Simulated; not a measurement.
MoRu under changes of volume

One of the cells (14.910 Å³/atom); the others are scaled copies at fixed shape and fractional positions:

```
Ru Mo
1.0
     2.77741    0.00000    0.00000
    -1.38871    2.40531    0.00000
     0.00000    0.00000    4.46371
Ru Mo
1 1
Direct
  0.33333 0.66667 0.50000
  0.66667 0.33333 0.00000
```

The cell comes from a database or a generator and needn't be the stable form of this composition.

```yaml
Program: an electronic-structure code
Functional: r2SCAN
Potentials_or_basis: all-electron LAPW, scalar-relativistic
Cutoff: 254 eV (chosen from the basis error)
Basis_error_allowed: 0.001 eV/atom
k_mesh: 11 × 11 × 6
Occupations: fermi-dirac, width 0.05 eV
Spin: no spin polarisation
```

| volume (Å³/atom) | energy over the lowest point (meV/atom) | pressure (GPa) |
| --- | --- | --- |
| 14.015 | ? | ? |
| 14.314 | 2.90 | 4.8 |
| 14.612 | 0.00 | -1.5 |
| 14.910 | 8.04 | -7.0 |
| 15.208 | 25.89 | -12.0 |
| 15.506 | 52.52 | -16.5 |
| 15.805 | 86.97 | -20.4 |

What does the run at 14.015 Å³/atom give?

Energy over the lowest point 18.05 meV/atom; pressure 11.7 GPa.

Worked out: A Birch-Murnaghan fit of order 3 (a polynomial in V^(-2/3)) to the other rows has its minimum at 14.54 Å³/atom with B0 = V·E''(V) = 296 GPa and B' = 4.6 at fixed shape and positions, which overstates the stiffness. It gives 18.24 meV/atom at 14.015 Å³/atom, against the run's 18.05, and -dE/dV = 11.8 GPa, against 11.7.

Energies are extrapolated to zero smearing.

Run times: 7 timed runs behind this (r2SCAN single point; inputs of 2 atoms) took 49 to 53 s of wall time each (median 50 s), on one thread of Arm Neoverse V1. Launch command: `dft run input.yaml --threads 1 --pin off --max-ram 3072MiB --backend cpu --events-out ev --progress --plain --runs-dir out`. The hosts were shared, so the times are rough. The program was a development build.
